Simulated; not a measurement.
# Ni3Sn4: relaxing cell and atoms and elastic constants

Aim: for Ni3Sn4, 2 runs in a chain (relaxing cell and atoms and elastic constants).

Method: DFT r2SCAN, scalar-relativistic, plane waves, PAW.

## 1. The starting structure

The structure is monoclinic, space group C2/m (No. 12). Conventional cell: a = 12.214 Å, b = 4.060 Å, c = 5.219 Å, α = 90.00°, β = 105.00°, γ = 90.00°. Ni (site symmetry 2/m) is surrounded by 6 Sn at 2.54 to 2.61 Å and 2 Ni at 2.75 Å. Ni (site symmetry m) has 3 Ni at 2.65 to 2.75 Å and 7 Sn at 2.65 to 2.77 Å as nearest neighbours. Sn (site symmetry m) has 5 Ni at 2.54 to 2.68 Å as nearest neighbours. Around Sn (site symmetry m) lie 5 Ni at 2.61 to 2.77 Å and 1 Sn at 2.93 Å.

Structure file:

```cif
data_structure
_symmetry_space_group_name_H-M 'C2/m'
_symmetry_Int_Tables_number 12
_cell_length_a 12.2140
_cell_length_b 4.0600
_cell_length_c 5.2190
_cell_angle_alpha 90.000
_cell_angle_beta 105.000
_cell_angle_gamma 90.000
_cell_volume 249.99
loop_
_atom_site_label
_atom_site_type_symbol
_atom_site_symmetry_multiplicity
_atom_site_Wyckoff_symbol
_atom_site_fract_x
_atom_site_fract_y
_atom_site_fract_z
_atom_site_occupancy
Ni1 Ni 2 a 0.00000 0.00000 0.00000 1
Ni2 Ni 4 i 0.21470 0.00000 0.33690 1
Sn1 Sn 4 i 0.17180 0.00000 0.81230 1
Sn2 Sn 4 i 0.42860 0.00000 0.68640 1
```

The structure rests on an entry of the Crystallography Open Database; cell or positions may have been set otherwise for this series.

## 2. Relaxing cell and atoms: Ni3Sn4, no spin

input.yaml

```yaml
crystal:
  lattice:
    - [6.107, -2.03, 0.0]
    - [6.107, 2.03, 0.0]
    - [-1.3507765964, 0.0, 5.0411668874]
  atoms:
    - { symbol: Ni, position: [0.0, 0.0, 0.0] }
    - { symbol: Ni, position: [0.2147, 0.2147, 0.3369] }
    - { symbol: Ni, position: [0.7853, 0.7853, 0.6631] }
    - { symbol: Sn, position: [0.1718, 0.1718, 0.8123] }
    - { symbol: Sn, position: [0.8282, 0.8282, 0.1877] }
    - { symbol: Sn, position: [0.4286, 0.4286, 0.6864] }
    - { symbol: Sn, position: [0.5714, 0.5714, 0.3136] }
scf:
  occupations: { method: gaussian, width: 0.1 }
output:
  forces: true
  stress: true
  eigenvalues: true
  write_density: true
  write_potential: true
  elf: true
  volumetric_format: npy
kpoints:
  mp_grid: { grid: [12, 12, 10] }
hamiltonian:
  xc: r2scan
relax:
  f_tol: 0.003
  max_steps: 60
  cell: { stress_tol: 0.02 }
```

On the command line:

```bash
dft run input.yaml --threads 8 --pin off --max-ram 24576MiB --backend cpu --events-out ev --progress --plain --runs-dir out
```

The program printed:

```text
Warning: RAYON_NUM_THREADS=8 ignored (pool sized by the plan → 8); use --threads N
Engine: dft, x86_64-unknown-linux-gnu
Pseudopotentials: kind: paw
Pseudopotential: Ni, paw, valence charge 18, recommended cutoff 500 eV (meta_gga), Ni.paw
Pseudopotential: Sn, paw, valence charge 14, recommended cutoff 500 eV (meta_gga), Sn.paw
Functional definition: r2SCAN
  parameter k0 = 0.174
  parameter k1 = 0.065
  parameter a1 = 4.9479
  exchange = r2scan_x(k0 = k0, k1 = k1, a1 = a1)
  correlation = r2scan_c
Crystal: 7 atoms, lattice volume = 124.993 Å³
Basis set: ecut = 500 eV, 3181 PW (Γ), exchange–correlation on 192×192×160 points (64 copies of the dense FFT grid, shifted against one another)
Bands: 66, of which v1, the nominal top of the filled ones, is band 55 counted from 1 (54 counted from 0)
Symmetry: 4 space group operations
Space group: C2/m (ITA 12), of the structure as read, at distance tolerance 5.0e-5 Å
k-points: 398 of 1440
Non-local potential: Ni, projectors of the file, l = 0: 3, l = 1: 2, l = 2: 3, l = 3: 1
Non-local potential: Sn, projectors of the file, l = 0: 2, l = 1: 2, l = 2: 2, l = 3: 2
PAW form: soft (Blöchl's): semilocal exchange-correlation on the pseudo side does not see the compensation charge
PAW frozen core: Ni, regenerated for the run's functional (the file was generated under x = pbe(κ = 0.804, μ = 0.2195149727645171), c = pbe(β = 0.06672455060314922))
PAW frozen core: Sn, regenerated for the run's functional (the file was generated under x = pbe(κ = 0.804, μ = 0.2195149727645171), c = pbe(β = 0.06672455060314922))
PAW one-centre angular grid: Ni, 590 points (default); XC on 160 Gauss nodes
PAW one-centre angular grid: Sn, 590 points (default); XC on 249 of its mesh's 2787 points in the sphere
Initial density: superposition of atomic densities (neutral atoms: chi_scale 0, normalization atom), corrected by the library's trained network
Initial wavefunctions: pseudopotential atomic-orbital guess
Functional: x = r2scan, c = r2scan; τ floored in thin density (d = 2e-4 eV/Å³)
SCF iter   1: F=—  HF=-41691.522347 eV  |F-HF|=—  |Δ(HF+E_count)|=         —  Δρ=3.03e-2  dr2=9.90e-1  dr2_τ=1.58e-1  ethr=1.77e-3  ⟨swp⟩=5.9  Hψ=102278  notcnv=0  defer=412
preconditioner: auto → Kerker (q_TF=auto, 2.671 Å⁻¹)  [metal: Δε(μ)=0.001 eV  Ē_g=16.177 eV  σ=0.100 eV  W_gap=0.01  n_scr=36 (ndim 8)  ℏωp=30.8 eV  f_vac=0.001  D(μ)=2.58/eV (n_scr^D=12)]
SCF iter   2: F=—  HF=-41691.765965 eV  |F-HF|=—  |Δ(HF+E_count)|=   2.44e-1  Δρ=3.50e-2  dr2=9.40e-1  dr2_τ=5.54e-3  ethr=9.00e-4  ⟨swp⟩=3.0  Hψ=42841  notcnv=0  defer=1610
SCF iter   3: F=—  HF=-41691.651241 eV  |F-HF|=—  |Δ(HF+E_count)|=   1.15e-1  Δρ=4.66e-3  dr2=2.81e-2  dr2_τ=1.75e-4  ethr=8.54e-4  ⟨swp⟩=2.1  Hψ=33545  notcnv=0  defer=1610
SCF iter   4: F=—  HF=-41691.651495 eV  |F-HF|=—  |Δ(HF+E_count)|=   2.54e-4  Δρ=9.47e-3  dr2=8.73e-2  dr2_τ=3.10e-4  ethr=2.56e-5  ⟨swp⟩=2.0  Hψ=54750  notcnv=0  defer=1608
SCF iter   5: F=—  HF=-41691.645808 eV  |F-HF|=—  |Δ(HF+E_count)|=   5.69e-3  Δρ=3.81e-3  dr2=9.73e-3  dr2_τ=2.53e-5  ethr=2.56e-5  ⟨swp⟩=2.0  Hψ=33530  notcnv=0  defer=1608
SCF iter   6: F=—  HF=-41691.646535 eV  |F-HF|=—  |Δ(HF+E_count)|=   7.27e-4  Δρ=2.61e-3  dr2=6.08e-3  dr2_τ=1.68e-5  ethr=8.85e-6  ⟨swp⟩=2.0  Hψ=36702  notcnv=0  defer=1608
SCF iter   7: F=—  HF=-41691.646337 eV  |F-HF|=—  |Δ(HF+E_count)|=   1.98e-4  Δρ=1.73e-3  dr2=2.65e-3  dr2_τ=1.25e-5  ethr=5.53e-6  ⟨swp⟩=1.0  Hψ=24655  notcnv=0  defer=1608
SCF iter   8: F=—  HF=-41691.646224 eV  |F-HF|=—  |Δ(HF+E_count)|=   1.13e-4  Δρ=6.91e-4  dr2=3.88e-4  dr2_τ=1.08e-6  ethr=2.41e-6  ⟨swp⟩=1.0  Hψ=24664  notcnv=0  defer=1608
SCF iter   9: F=—  HF=-41691.646202 eV  |F-HF|=—  |Δ(HF+E_count)|=   2.19e-5  Δρ=1.08e-4  dr2=9.02e-6  dr2_τ=5.62e-8  ethr=3.53e-7  ⟨swp⟩=2.0  Hψ=27657  notcnv=0  defer=1608
SCF iter  10: F=—  HF=-41691.646160 eV  |F-HF|=—  |Δ(HF+E_count)|=   4.15e-5  Δρ=1.45e-5  dr2=3.27e-7  dr2_τ=7.85e-9  ethr=8.20e-9  ⟨swp⟩=2.0  Hψ=42500  notcnv=0  defer=1608
SCF iter  11: F=—  HF=-41691.646160 eV  |F-HF|=—  |Δ(HF+E_count)|=   8.12e-8  Δρ=2.29e-5  dr2=5.42e-7  dr2_τ=1.38e-9  ethr=9.09e-11  ⟨swp⟩=14.9  Hψ=219696  notcnv=0
SCF iter  12: F=-41691.646160 eV  HF=-41691.646160 eV  |F-HF|=4.91e-8  |Δ(HF+E_count)|=   2.95e-8  Δρ=7.79e-6  dr2=5.77e-8  dr2_τ=2.15e-10  ethr=9.09e-11  ⟨swp⟩=7.5  Hψ=186822  notcnv=0
SCF 1 converged in 12 iterations: F = -41691.646160 eV  dr2 = 5.77e-8
relax step   1: F+E_penalty+E_count = -41691.64616010 eV  Δ(F+E_penalty+E_count) = +0.000e0 eV  max|allowed force component| = 1.265e-1 eV/Å  Δτ_max = 0.0000 Å  P = -0.842 GPa  Ω = 124.993 Å³  (12 SCF iters, dr2 threshold 1.00e-7 eV, accepted)
[... 17 lines left out ...]
relax step   2: F+E_penalty+E_count = -41691.64542206 eV  Δ(F+E_penalty+E_count) = +7.380e-4 eV  max|allowed force component| = 1.389e-1 eV/Å  Δτ_max = 0.0259 Å  P = +0.324 GPa  Ω = 123.995 Å³  energy of the carried Pulay correction = +3.945e-4 eV  (10 SCF iters, dr2 threshold 7.00e-7 eV, rejected (line search))
[... 20 lines left out ...]
relax step   3: F+E_penalty+E_count = -41691.65111959 eV  Δ(F+E_penalty+E_count) = -4.959e-3 eV  max|allowed force component| = 1.426e-2 eV/Å  Δτ_max = 0.0114 Å  P = +0.008 GPa  Ω = 124.146 Å³  energy of the carried Pulay correction = +3.349e-4 eV  (15 SCF iters, accepted)
[... 14 lines left out ...]
relax step   4: F+E_penalty+E_count = -41691.65122748 eV  Δ(F+E_penalty+E_count) = -1.079e-4 eV  max|allowed force component| = 1.071e-2 eV/Å  Δτ_max = 0.0051 Å  P = +0.000 GPa  Ω = 124.147 Å³  energy of the carried Pulay correction = +3.342e-4 eV  (10 SCF iters, dr2 threshold 1.27e-8 eV, accepted)
[... 12 lines left out ...]
relax step   5: F+E_penalty+E_count = -41691.65126000 eV  Δ(F+E_penalty+E_count) = -3.252e-5 eV  max|allowed force component| = 6.339e-4 eV/Å  Δτ_max = 0.0012 Å  P = +0.003 GPa  Ω = 124.137 Å³  energy of the carried Pulay correction = +3.382e-4 eV  (8 SCF iters, dr2 threshold 7.17e-9 eV, accepted)
[... 12 lines left out ...]
relax step   6: F+E_penalty+E_count = -41691.65093114 eV  Δ(F+E_penalty+E_count) = +3.289e-4 eV  max|allowed force component| = 6.220e-4 eV/Å  Δτ_max = 0.0000 Å  P = +0.000 GPa  Ω = 124.137 Å³  stress off target by 1.50e-2 GPa  SCF on the basis re-selected at this cell (its energy is not comparable with the rows above)  (8 SCF iters)
basis re-selected at this cell: Δ(F+E_penalty+E_count) = +3.289e-4 eV, ΔP = -0.003 GPa vs the last step (what re-selecting the basis moved, of the pressure what is left beyond the Pulay correction that the steps carried, after the strain that the cell walked since its last selection, with what the two solves' SCF thresholds leave and, on support functions, any second-order correction that the steps lacked; it is no measure of the basis error at this ecutwfc). This SCF's stress stands 1.50e-2 GPa from its target on what of the cell is left free (relax.cell.stress_tol is 2.00e-2 GPa) and its largest allowed force component is 6.22e-4 eV/Å (relax.f_tol is 3.00e-3 eV/Å): within both
SCF converged after 8 iterations
Free energy (F): -41691.650931 eV
Harris-Foulkes:  -41691.650931 eV  (|F-HF|=0.00e0)
Internal energy: -41691.637121 eV  (E = F + TS)
E sigma→0 (E₀):  -41691.644026 eV
Entropy (-TS):   -0.013810 eV (-1.973 meV/atom)
Fermi energy:    14.447969 eV
--- Per-component energies (eV) ---
  E_band       = -1272.231857
  E_kinetic    = 1607.560319
  E_local      = -16221.426647  (includes V_loc(G=0)·N_el)
  E_nonlocal   = 1806.696911
  E_hartree    = 7717.117532
  E_xc         = -1734.739426
  E_vxc        = -769.769832  (∫ρ·V_xc dr)
  E_paw        = -21595.288802  (= ΣΔE_a)
  E_vpaw       = -3182.261535  (= ΣTr[D̂ρ^β])
  E_aug_tail   = 0.000706  (compensation charges beyond the density's cutoff)
  E_vtau       = 52.733154  (kinetic-family band-sum trace: ∫τ·v_τ [+ j·A + Jᵃ·Aᵃ] dr)
  E_ewald      = -13273.598786
  E_core_change = 2.041074  (= ΣΔE_core)
  E_smearing   = -0.013810  (= −TS)
  E_closure    = 0.000000  (closes the sum)
  Σ components = -41691.650931   (vs F -41691.650931, Δ=0.00e0)
--- Forces (eV/Å), atoms counted from 1 ---
  atom   1  Ni     0.00000000     0.00000000    -0.00000000
  atom   2  Ni     0.00060666     0.00000000     0.00019942
  atom   3  Ni    -0.00060666    -0.00000000    -0.00019942
  atom   4  Sn     0.00062203    -0.00000000    -0.00016001
  atom   5  Sn    -0.00062203     0.00000000     0.00016001
  atom   6  Sn    -0.00062072     0.00000000     0.00007214
  atom   7  Sn     0.00062072    -0.00000000    -0.00007214
  max |Σ_I F_I| component: 2.71e-20 eV/Å
--- Stress (GPa, compression-positive) ---
        0.013001       0.000000       0.006580
        0.000000      -0.005595      -0.000000
        0.006580      -0.000000      -0.006124
  P = ⅓ Tr σ = 0.0004 GPa (0.004 kbar)
--- Band table (eV; the first three rows and the last of 398) ---
  k-point 0: bands = ["-92.3145", "-92.2693", "-92.2641", "-51.3151", "-51.2623", "-51.2542", "-51.2508", "-51.2130", "-51.2003", "-51.1779", "-51.1753", "-51.1609", "-7.8345", "-7.7664", "-7.7586", "-7.7043", "-7.7004", "-7.6977", "-7.6679", "-7.6411", "-7.6361", "-7.6143", "-7.6141", "-7.5865", "-7.5864", "-7.5764", "-7.5525", "-7.5338", "-7.5303", "-7.5161", "-7.5070", "-7.4945", "2.3124", "6.6840", "6.8457", "7.9402", "9.1333", "10.1376", "10.8393", "11.3435", "11.5994", "11.7106", "11.7336", "11.8836", "12.1644", "12.2220", "12.7016", "12.7993", "12.9079", "12.9281", "12.9539", "13.1372", "13.6198", "14.1539", "14.1609", "15.0058", "15.4290", "16.4809", "18.9412", "18.9590", "19.2337", "19.4371", "20.2516", "20.8777", "20.8921", "21.7402"]
[... 3 lines left out ...]
--- Relaxed structure (5 steps of the walk, 4 accepted, 1 SCFs on fresh bases) ---
  F+E_penalty+E_count = -41691.65093114 eV   max|allowed force component| = 6.220e-4 eV/Å   (the final SCF, on the basis selected at the relaxed cell)
  cell:  # Å, volume = 124.1373 Å³
    - [6.087963417143348, -2.028112656929247, -0.004586166236613533]
    - [6.087963417143348, 2.028112656929247, -0.004586166236613533]
    - [-1.3503517493022321, 0.0, 5.0280075602644]
  atoms:
    - { symbol: Ni, position: [2.122405234658783e-20, 2.122405234658783e-20, 8.449166180686406e-21] }
    - { symbol: Ni, position: [0.21537146386030787, 0.21537146386030787, 0.3363487556943974] }
    - { symbol: Ni, position: [0.7846285361396923, 0.7846285361396923, 0.6636512443056025] }
    - { symbol: Sn, position: [0.17224255057556767, 0.17224255057556767, 0.8125908558546897] }
    - { symbol: Sn, position: [0.8277574494244324, 0.8277574494244324, 0.18740914414531032] }
    - { symbol: Sn, position: [0.42753851360623885, 0.42753851360623885, 0.6865417653640532] }
    - { symbol: Sn, position: [0.5724614863937613, 0.5724614863937613, 0.3134582346359467] }
```

Run time: 2.9 min. Hardware: 8 threads of Intel Xeon Gold 6455B (Sapphire Rapids), shared host; peak memory 3.2 GiB.

Step by step:

```
step  energy from step 1 (eV/cell)  largest force component (eV/Å)  pressure (GPa)  volume (Å³)
   1                        0.0000                          0.1265           -0.84       124.99
   2                        0.0007                          0.1389            0.32       124.00
   3                       -0.0050                          0.0143            0.01       124.15
   4                       -0.0051                          0.0107            0.00       124.15
   5                       -0.0051                          0.0006            0.00       124.14
   6                       -0.0048                          0.0006            0.00       124.14
```

Step 1 is the start. Step 6 repeats the geometry before it on a plane-wave basis chosen anew for that cell, so its energy need not be comparable with the rows above. Step 2 was tried and not accepted.

Lengths and angles in the start's conventional setting:

|  | before | after | change |
| --- | --- | --- | --- |
| a (Å) | 12.214 | 12.176 | -0.3 % |
| b (Å) | 4.060 | 4.056 | -0.1 % |
| c (Å) | 5.219 | 5.206 | -0.2 % |
| β (°) | 105.00 | 105.08 | +0.1 % |
| volume (Å³/atom) | 17.86 | 17.73 | -0.7 % |
| shortest distance (Å) | 2.535 | 2.533 | -0.1 % |
| space group (0.01 Å) | C2/m | C2/m | same |

The run keeps the 4 symmetry operations of the start, so it could not have lowered the symmetry.

Axes a, b and c in the maps are those of this run's conventional cell (a, b, c = 12.176, 4.056, 5.206 Å).

Density in a lattice plane of the grid's cell (edges 12.18 and 5.21 Å, at 0.000 of the third edge), which holds Ni and Sn.

Ten even steps from ' ' (0.04 e/Å³) to '@' (60.84 e/Å³):
```
        ..                                      
        ..          ....              ::        
                    ..              ::++        
                                                
          ++::              ..                  
          ::              ....          ..      
                                        ..      
@@..                                          ..
```
Columns run along the first of these edges and rows up along the second, over one cell in 24 and 8 even steps from the bottom left corner. Atoms in the plane (fractional): Ni at (0.00, 0.00), Ni at (0.22, 0.34), Ni at (0.78, 0.66), Sn at (0.17, 0.81), Sn at (0.83, 0.19), Sn at (0.43, 0.69), Sn at (0.57, 0.31).

ELF in the same plane.

Ten even steps from ' ' (0.01) to '@' (0.73):
```
==::++::    --::..------==--    ..====--::--::--
::++==..  ..--------    ====....::::--++--::--::
..--============--::  ..==**------::++%%--::::..
    ::==--::::::==----==%%==----==::::::--==::  
....::::--%%++::------**==..  ::--============--
::::--::--++--::::....====    --------..  ..==++
==--::--::--====..    --==------..::--    ::++::
@@==::++==------    ::======::    ------==++::==
```
Columns run along the first of these edges and rows up along the second, over one cell in 24 and 8 even steps from the bottom left corner. Atoms in the plane (fractional): Ni at (0.00, 0.00), Ni at (0.22, 0.34), Ni at (0.78, 0.66), Sn at (0.17, 0.81), Sn at (0.83, 0.19), Sn at (0.43, 0.69), Sn at (0.57, 0.31).

Both are smooth fields of the valence electrons: close to the nuclei they are not physical.

Maxima of ELF outside the ion cores: 0.63 on the Sn–Sn line, 1.5 Å from Sn; 0.48 between the atoms, 1.3 Å from Sn.

(Part 1 of 2 ends here.)
